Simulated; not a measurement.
# ZrN: response to strain

Aim: deform ZrN (equal xx and yy strain of +1 %) and compute stress, forces and field gradients with LAPW, PAW and all-electron datasets made for the crystal.

Computed with an electronic-structure code (DFT LDA, scalar-relativistic, unless a step's input says otherwise).

### Step 1. Starting point

It takes space group Fm-3m (No. 225, cubic). The conventional cell has a = 4.568 Å, b = 4.568 Å, c = 4.568 Å, α = 90.00°, β = 90.00°, γ = 90.00°. Zr (site symmetry m-3m) has 6 N at 2.28 Å as nearest neighbours. Around N (site symmetry m-3m) lie 6 Zr at 2.28 Å.

Coordinates:

```xyz
2
Lattice="0.0000 2.2842 2.2842 2.2842 0.0000 2.2842 2.2842 2.2842 0.0000" Properties=species:S:1:pos:R:3 pbc="T T T"
Zr    0.0000    0.0000    0.0000
N     2.2842    2.2842    2.2842
```

Atoms are numbered in the order of the input: Zr1, N2.

### Step 2. The deformed structure

Space group Fm-3m before, I4/mmm after.

### Step 3. All-electron LAPW

Input file input.yaml:

```yaml
crystal:
  lattice:
    - [0.0, 2.3070723, 2.28423]
    - [2.3070723, 0.0, 2.28423]
    - [2.3070723, 2.3070723, 0.0]
  atoms:
    - { symbol: Zr, position: [0.0, 0.0, 0.0] }
    - { symbol: "N", position: [0.5, 0.5, 0.5] }
kpoints:
  mp_grid: { grid: [9, 9, 9] }
  band_path:
    path:
      - [0.0, 0.0, 0.0]
      - [0.0, 0.5, 0.5]
      - [0.25, 0.75, 0.5]
      - [0.0, 0.5, 0.0]
      - [0.0, 0.0, 0.0]
      - [0.5, 0.5, 0.0]
      - [0.3775125, 0.6224875, 0.0]
      - [-0.3775125, 0.3775125, 0.0]
      - [0.0, 0.0, 0.0]
    npoints: 5
scf:
  occupations: { method: fermi_dirac, width: 0.03 }
hamiltonian:
  xc: lda
  pseudopotentials: { kind: all_electron, lapw: { basis_error: 0.00025 } }
output:
  forces: true
  stress: true
  eigenvalues: true
```

Run with:

```console
$ dft run input.yaml --threads 1 --pin off --max-ram 3072MiB --backend cpu --events-out ev --progress --plain --runs-dir out
```

What it wrote:

```text
LAPW: plane waves up to 9.288 Å⁻¹, error target 2.5e-4 eV per atom; small_component_spin mean_spin; N in spheres of 1.057 Å, 7 of its electrons in bands, Dirac shells []; Zr in spheres of 1.227 Å, 30 of its electrons in bands, Dirac shells []
Engine: dft
Pseudopotentials: kind: all_electron
Pseudopotential: Zr, LAPW, valence charge 30, Koelling and Harmon's equation, gaussian nucleus
Pseudopotential: N, LAPW, valence charge 7, Koelling and Harmon's equation, gaussian nucleus
Functional definition: SPW92
  exchange = slater_x
  correlation = pw_c
Crystal: 2 atoms, lattice volume = 24.316 Å³
Basis set: ecut = 328.6832737300075 eV, 331 PW (Γ), exchange–correlation at level 2
Bands: 23, of which v1, the nominal top of the filled ones, is band 19 counted from 1 (18 counted from 0)
Symmetry: 16 space group operations
Space group: I4/mmm (ITA 139), of the structure as read, at distance tolerance 2.9e-5 Å
k-points: 75 of 729
Non-local potential: Zr, projectors of the file, none
Non-local potential: N, projectors of the file, none
Initial density: superposition of atomic densities (chi_scale 0.1, normalization cell, long waves kept (reshape's long-wave potential 0.00 eV rms))
Initial wavefunctions: plane waves of lowest kinetic energy (no species holds an atomic orbital)
Functional: x = slater, c = lda
iter 1 solved again at ethr=1.17e-2 eV; its pass at ethr=1.00e-1 eV (dr2=4.34e0 eV) is discarded
SCF iter   1: F=—  HF=-99306.891629 eV  |F-HF|=—  |Δ(HF+E_count)|=         —  Δρ=1.15e-1  dr2=4.33e0  ethr=1.17e-2  ⟨swp⟩=2.0  Hψ=11552  notcnv=0
preconditioner: auto → Kerker (q_TF=auto, 2.926 Å⁻¹)  [metal: Δε(μ)=0.057 eV  Ē_g=19.309 eV  σ=0.030 eV  W_gap=0.44  n_scr=14 (ndim 8)  ℏωp=29.2 eV  f_vac=0.000  D(μ)=0.84/eV (n_scr^D=8)]
iter 2 solved again at ethr=1.19e-4 eV; its pass at ethr=1.17e-2 eV (dr2=4.41e-2 eV) is discarded
SCF iter   2: F=—  HF=-99305.080906 eV  |F-HF|=—  |Δ(HF+E_count)|=    1.81e0  Δρ=1.83e-2  dr2=4.39e-2  ethr=1.19e-4  ⟨swp⟩=2.4  Hψ=8633  notcnv=0  defer=1
SCF iter   3: F=—  HF=-99304.962900 eV  |F-HF|=—  |Δ(HF+E_count)|=   1.18e-1  Δρ=3.16e-2  dr2=3.64e-1  ethr=1.19e-4  ⟨swp⟩=3.0  Hψ=5825  notcnv=0
SCF iter   4: F=—  HF=-99304.899604 eV  |F-HF|=—  |Δ(HF+E_count)|=         —  Δρ=8.49e-3  dr2=1.28e-2  ethr=1.19e-4  ⟨swp⟩=3.0  Hψ=5771  notcnv=0
the basis was enlarged: its passes take 183.3 KiB over the memory plan, 1 of 1 planned eigensolver slots
SCF iter   5: F=—  HF=-99304.885387 eV  |F-HF|=—  |Δ(HF+E_count)|=   1.42e-2  Δρ=2.14e-3  dr2=1.46e-3  ethr=3.46e-5  ⟨swp⟩=2.7  Hψ=5610  notcnv=0
SCF iter   6: F=—  HF=-99304.884644 eV  |F-HF|=—  |Δ(HF+E_count)|=   7.43e-4  Δρ=1.80e-3  dr2=1.24e-3  ethr=3.95e-6  ⟨swp⟩=2.0  Hψ=5185  notcnv=0
SCF iter   7: F=—  HF=-99304.884307 eV  |F-HF|=—  |Δ(HF+E_count)|=   3.37e-4  Δρ=3.10e-4  dr2=3.40e-5  ethr=3.34e-6  ⟨swp⟩=2.0  Hψ=5185  notcnv=0
SCF iter   8: F=—  HF=-99304.884300 eV  |F-HF|=—  |Δ(HF+E_count)|=   6.95e-6  Δρ=7.93e-5  dr2=2.13e-6  ethr=9.18e-8  ⟨swp⟩=2.0  Hψ=5185  notcnv=0
SCF iter   9: F=—  HF=-99304.884299 eV  |F-HF|=—  |Δ(HF+E_count)|=   6.53e-7  Δρ=1.67e-5  dr2=7.09e-8  ethr=5.75e-9  ⟨swp⟩=2.0  Hψ=5185  notcnv=0
SCF iter  10: F=-99304.884299 eV  HF=-99304.884299 eV  |F-HF|=3.51e-9  |Δ(HF+E_count)|=   1.94e-8  Δρ=3.55e-6  dr2=2.94e-9  ethr=1.92e-10  ⟨swp⟩=2.0  Hψ=5185  notcnv=0
SCF 1 converged in 10 iterations: F = -99304.884299 eV  dr2 = 2.94e-9
NSCF: frozen V_eff on 41 k-points
SCF converged after 10 iterations
Free energy (F): -99304.884299 eV
Harris-Foulkes:  -99304.884299 eV  (|F-HF|=3.51e-9)
Internal energy: -99304.880650 eV  (E = F + TS)
E sigma→0 (E₀):  -99304.882474 eV
Entropy (-TS):   -0.003649 eV (-1.825 meV/atom)
Fermi energy:    18.877018 eV
--- Per-component energies (eV) ---
  E_band       = -4733.846954
  E_kinetic    = 102480.638892
  E_xc         = -3181.777990
  E_electrostatic = -198603.741551  (all electrons and nuclei)
  E_smearing   = -0.003649  (= −TS)
  E_closure    = 0.000000  (closes the sum)
  E_atoms      = -99283.684314  (free atoms, spherical and without spin; not in F)
  Σ components = -99304.884299   (vs F -99304.884299, Δ=0.00e0)
  Basis errors (estimates in eV, not in F): energy 8.3e-5 per atom: plane waves 7.7e-5 (4.3e-5 summed), levels above the bands 1.3e-45, relativity 8.9e-9, radial functions 6.0e-6, core shells 7.5e-13; eigenvalues (radial functions only) 5.6e-7; not estimated: angular momenta, meshes, grids; target (lapw.basis_error) 2.5e-4; muffin-tin radii N 1.057 Å, Zr 1.227 Å
--- Forces (eV/Å), atoms counted from 1 ---
  atom   1  Zr     0.00000000     0.00000000     0.00000000
  atom   2  N      0.00000000    -0.00000000    -0.00000000
  max |Σ_I F_I| component: 4.73e-30 eV/Å
--- Stress (GPa, compression-positive) ---
      -13.457703       0.000000       0.000000
        0.000000     -13.457703       0.000000
        0.000000       0.000000     -10.178464
  P = ⅓ Tr σ = -12.3646 GPa (-123.646 kbar)
--- Band table (eV; the first three rows and the last of 75) ---
  k-point 0: bands = ["-379.1650", "-355.0327", "-292.7601", "-292.7601", "-292.7553", "-150.5787", "-150.5755", "-150.5741", "-150.5720", "-150.5720", "-30.5131", "-8.1917", "-8.1917", "-8.1847", "2.9051", "16.2838", "16.2838", "16.3341", "18.4648", "18.4648", "18.5623", "20.3930", "20.4992"]
  k-point 1: bands = ["-379.1650", "-355.0327", "-292.7601", "-292.7601", "-292.7553", "-150.5787", "-150.5755", "-150.5741", "-150.5720", "-150.5720", "-30.4972", "-8.3369", "-8.2038", "-8.1972", "3.1523", "15.3610", "15.6431", "15.6782", "18.7951", "18.8248", "18.8858", "21.2386", "21.3554"]
  k-point 2: bands = ["-379.1650", "-355.0327", "-292.7601", "-292.7601", "-292.7553", "-150.5787", "-150.5755", "-150.5741", "-150.5720", "-150.5720", "-30.4565", "-8.6911", "-8.2340", "-8.2228", "3.7824", "13.7361", "14.5924", "14.6170", "19.3522", "19.6909", "19.7101", "23.0057", "23.1356"]
  k-point 74: bands = ["-379.1650", "-355.0327", "-292.7601", "-292.7601", "-292.7553", "-150.5787", "-150.5755", "-150.5741", "-150.5720", "-150.5720", "-30.3273", "-9.0677", "-8.6188", "-8.5352", "3.5947", "14.4169", "14.6719", "15.4128", "16.5652", "22.8188", "23.1206", "23.2307", "24.0330"]
```

It took 13 s on 1 thread of Intel Xeon Platinum 8488C (Sapphire Rapids), shared host; peak memory 0.42 GiB.

This run gives: pressure -12.36 GPa; no gap.

### Step 4. Frozen-core PAW

Input file input.yaml:

```yaml
crystal:
  lattice:
    - [0.0, 2.3070723, 2.28423]
    - [2.3070723, 0.0, 2.28423]
    - [2.3070723, 2.3070723, 0.0]
  atoms:
    - { symbol: Zr, position: [0.0, 0.0, 0.0] }
    - { symbol: "N", position: [0.5, 0.5, 0.5] }
kpoints:
  mp_grid: { grid: [9, 9, 9] }
scf:
  occupations: { method: fermi_dirac, width: 0.03 }
hamiltonian:
  xc: lda
  pseudopotentials: { kind: paw }
output:
  forces: true
  stress: true
  eigenvalues: true
  efg: { contact_densities: true }
  write_density: true
  write_potential: true
  elf: true
  volumetric_format: npy
```

Run with:

```console
$ dft run input.yaml --threads 1 --pin off --max-ram 3072MiB --backend cpu --events-out ev --progress --plain --runs-dir out
```

What it wrote:

```text
Zr: output.efg is read without spin–orbit coupling, which moves field gradients at and beside such atoms by some per cent and up to a factor of two; PAW files take it under magnetization.noncollinear and magnetization.spin_orbit
Engine: dft
Pseudopotentials: kind: paw
Pseudopotential: Zr, paw, valence charge 12, recommended cutoff 420 eV (normal)
Pseudopotential: N, paw, valence charge 5, recommended cutoff 420 eV (normal)
Functional definition: SPW92
  exchange = slater_x
  correlation = pw_c
Crystal: 2 atoms, lattice volume = 24.316 Å³
Basis set: ecut = 420 eV, 499 PW (Γ)
Bands: 13, of which v1, the nominal top of the filled ones, is band 9 counted from 1 (8 counted from 0)
Symmetry: 16 space group operations
Space group: I4/mmm (ITA 139), of the structure as read, at distance tolerance 2.9e-5 Å
k-points: 75 of 729
Non-local potential: Zr, projectors of the file, l = 0: 3, l = 1: 2, l = 2: 2, l = 3: 2
Non-local potential: N, projectors of the file, l = 0: 2, l = 1: 2, l = 2: 1
PAW form: soft (Blöchl's): semilocal exchange-correlation on the pseudo side does not see the compensation charge
PAW frozen core: Zr, regenerated for the run's functional, and the local potential with it (the file was generated under x = pbe(κ = 0.804, μ = 0.2195149727645171), c = pbe(β = 0.06672455060314922))
PAW frozen core: N, regenerated for the run's functional, and the local potential with it (the file was generated under x = pbe(κ = 0.804, μ = 0.2195149727645171), c = pbe(β = 0.06672455060314922))
PAW one-centre angular grid: Zr, 590 points (default); XC on 64 Gauss nodes
PAW one-centre angular grid: N, 110 points (default); XC on 64 Gauss nodes
Initial density: superposition of atomic densities (neutral atoms: chi_scale 0, normalization atom), corrected by the library's trained network
Initial wavefunctions: pseudopotential atomic-orbital guess
Functional: x = slater, c = lda
SCF iter   1: F=—  HF=-4455.302727 eV  |F-HF|=—  |Δ(HF+E_count)|=         —  Δρ=8.83e-3  dr2=1.84e-2  ethr=1.77e-3  ⟨swp⟩=5.2  Hψ=4847  notcnv=0
preconditioner: auto → none  [metal: Δε(μ)=0.003 eV  Ē_g=18.697 eV  σ=0.030 eV  W_gap=0.02  n_scr=8 (ndim 8)  ℏωp=29.2 eV  f_vac=0.000  D(μ)=1.29/eV (n_scr^D=14)  sad-step TF]
SCF iter   2: F=—  HF=-4455.300223 eV  |F-HF|=—  |Δ(HF+E_count)|=   2.50e-3  Δρ=5.47e-3  dr2=7.87e-3  ethr=1.08e-4  ⟨swp⟩=1.4  Hψ=1606  notcnv=0
SCF iter   3: F=—  HF=-4455.298585 eV  |F-HF|=—  |Δ(HF+E_count)|=   1.64e-3  Δρ=7.86e-4  dr2=7.24e-5  ethr=4.63e-5  ⟨swp⟩=2.0  Hψ=1537  notcnv=0
SCF iter   4: F=—  HF=-4455.298554 eV  |F-HF|=—  |Δ(HF+E_count)|=   3.08e-5  Δρ=1.42e-4  dr2=2.68e-6  ethr=4.26e-7  ⟨swp⟩=2.4  Hψ=1599  notcnv=0
SCF iter   5: F=—  HF=-4455.298554 eV  |F-HF|=—  |Δ(HF+E_count)|=   7.47e-7  Δρ=4.15e-5  dr2=3.75e-7  ethr=1.57e-8  ⟨swp⟩=1.0  Hψ=962  notcnv=0
SCF iter   6: F=-4455.298553 eV  HF=-4455.298553 eV  |F-HF|=1.47e-8  |Δ(HF+E_count)|=   1.28e-7  Δρ=9.36e-6  dr2=1.77e-8  ethr=5.88e-10  ⟨swp⟩=8.6  Hψ=5416  notcnv=0
SCF 1 converged in 6 iterations: F = -4455.298553 eV  dr2 = 1.77e-8
SCF converged after 6 iterations
Free energy (F): -4455.298553 eV
Harris-Foulkes:  -4455.298553 eV  (|F-HF|=1.47e-8)
Internal energy: -4455.294902 eV  (E = F + TS)
E sigma→0 (E₀):  -4455.296727 eV
Entropy (-TS):   -0.003652 eV (-1.826 meV/atom)
Fermi energy:    17.137704 eV
--- Per-component energies (eV) ---
  E_band       = -32.803152
  E_kinetic    = 466.354257
  E_local      = -633.113022  (includes V_loc(G=0)·N_el)
  E_nonlocal   = 128.592509
  E_hartree    = 188.574301
  E_xc         = -222.051923
  E_vxc        = -269.365917  (∫ρ·V_xc dr)
  E_paw        = -2966.347167  (= ΣΔE_a)
  E_vpaw       = -102.416764  (= ΣTr[D̂ρ^β])
  E_aug_tail   = 0.000110  (compensation charges beyond the density's cutoff)
  E_ewald      = -1417.754412
  E_core_change = 0.450445  (= ΣΔE_core)
  E_smearing   = -0.003652  (= −TS)
  E_closure    = 0.000000  (closes the sum)
  Σ components = -4455.298553   (vs F -4455.298553, Δ=0.00e0)
--- Forces (eV/Å), atoms counted from 1 ---
  atom   1  Zr    -0.00000000    -0.00000000    -0.00000000
  atom   2  N      0.00000000     0.00000000    -0.00000000
  max |Σ_I F_I| component: 1.10e-29 eV/Å
--- Stress (GPa, compression-positive) ---
      -13.534995       0.000000       0.000000
        0.000000     -13.534995      -0.000000
        0.000000       0.000000     -10.258320
  P = ⅓ Tr σ = -12.4428 GPa (-124.428 kbar)
--- PAW observables at the nuclei: V_zz in 10²¹ V/m², potentials from the cell's mean, atoms counted from 1 ---
  atom   1  Zr V_zz =    -1.853866   η = 0.0000   by run symmetry: allowed
            electrostatic potential = -5931.314954 V   contact ρ = 488369.477402 e/Å³
  atom   2  N  V_zz =    -0.360125   η = 0.0000   by run symmetry: allowed
            electrostatic potential = -523.436180 V   contact ρ = 1391.245560 e/Å³
--- Band table (eV; the first three rows and the last of 75) ---
  k-point 0: bands = ["-32.2627", "-9.9395", "-9.9395", "-9.9325", "1.1628", "14.5441", "14.5441", "14.5944", "16.7264", "16.7264", "16.8237", "18.6559", "18.7622"]
  k-point 1: bands = ["-32.2467", "-10.0845", "-9.9514", "-9.9449", "1.4099", "13.6210", "13.9034", "13.9384", "17.0563", "17.0860", "17.1469", "19.5007", "19.6175"]
  k-point 2: bands = ["-32.2060", "-10.4384", "-9.9815", "-9.9702", "2.0401", "11.9960", "12.8526", "12.8771", "17.6126", "17.9510", "17.9701", "21.2661", "21.3960"]
  k-point 74: bands = ["-32.0767", "-10.8141", "-10.3660", "-10.2824", "1.8517", "12.6753", "12.9323", "13.6727", "14.8265", "21.0792", "21.3772", "21.4868", "22.2883"]
```

Wall time 2.6 s (1 thread of Intel Xeon Platinum 8488C (Sapphire Rapids), shared host); peak memory 0.41 GiB.

Read from it: pressure -12.44 GPa; no gap; Vzz Zr1 -1.85 (η = 0.00), N2 -0.36 (η = 0.00) (10²¹ V/m²).

The fields are shown in the conventional cell of this run's space group, carried over from its grid by interpolation.

Density in a lattice plane of the grid's cell (edges 3.26 and 4.57 Å, at 0.000 of the third edge), which holds Zr and N.

Ten even steps from ' ' (0.12 e/Å³) to '@' (4.17 e/Å³):
```
%%@@@@##==..              ..==##@@@@
@@%%##++::..              ..::++##%%
++++--::..                  ..::--++
::....                          ....
                                    
....                              ..
::::....                      ....::
++++--::..                  ..::--++
%%%%**--..                  ..--**%%
%%%%##==::..              ..::==##%%
%%%%**--..                  ..--**%%
++++--::..                  ..::--++
::::....                      ....::
....                              ..
                                    
::....                          ....
++++--::..                  ..::--++
@@%%##++::..              ..::++##%%
%%@@@@##==..              ..==##@@@@
**%%@@%%==..              ..==%%@@%%
```
Columns run along the first of these edges and rows up along the second, over one cell in 18 and 20 even steps from the bottom left corner. Atoms in the plane (fractional): Zr at (0.00, 0.00), N at (0.00, 0.50).

ELF in the same plane.

Values, 12 rows by 8 columns:
```
0.62 0.81 0.54 0.12 0.16 0.12 0.54 0.81
0.70 0.56 0.20 0.12 0.18 0.12 0.20 0.56
0.17 0.16 0.16 0.18 0.19 0.18 0.16 0.16
0.77 0.72 0.52 0.26 0.17 0.26 0.52 0.72
0.60 0.78 0.72 0.32 0.16 0.32 0.72 0.78
0.00 0.61 0.76 0.35 0.14 0.35 0.76 0.61
0.60 0.78 0.72 0.32 0.16 0.32 0.72 0.78
0.77 0.72 0.52 0.26 0.17 0.26 0.52 0.72
0.17 0.16 0.16 0.18 0.19 0.18 0.16 0.16
0.70 0.56 0.20 0.12 0.18 0.12 0.20 0.56
0.62 0.81 0.54 0.12 0.16 0.12 0.54 0.81
0.00 0.65 0.65 0.13 0.15 0.13 0.65 0.65
```
Columns run along the first of these edges and rows up along the second, over one cell in 8 and 12 even steps from the bottom left corner. Atoms in the plane (fractional): Zr at (0.00, 0.00), N at (0.00, 0.50).

Both are smooth fields of the valence electrons: close to the nuclei they are not physical.

The highest ELF values outside the cores: 0.82 in the shell around N, 0.7 Å from N.

(Continued in part 2 of 2.)
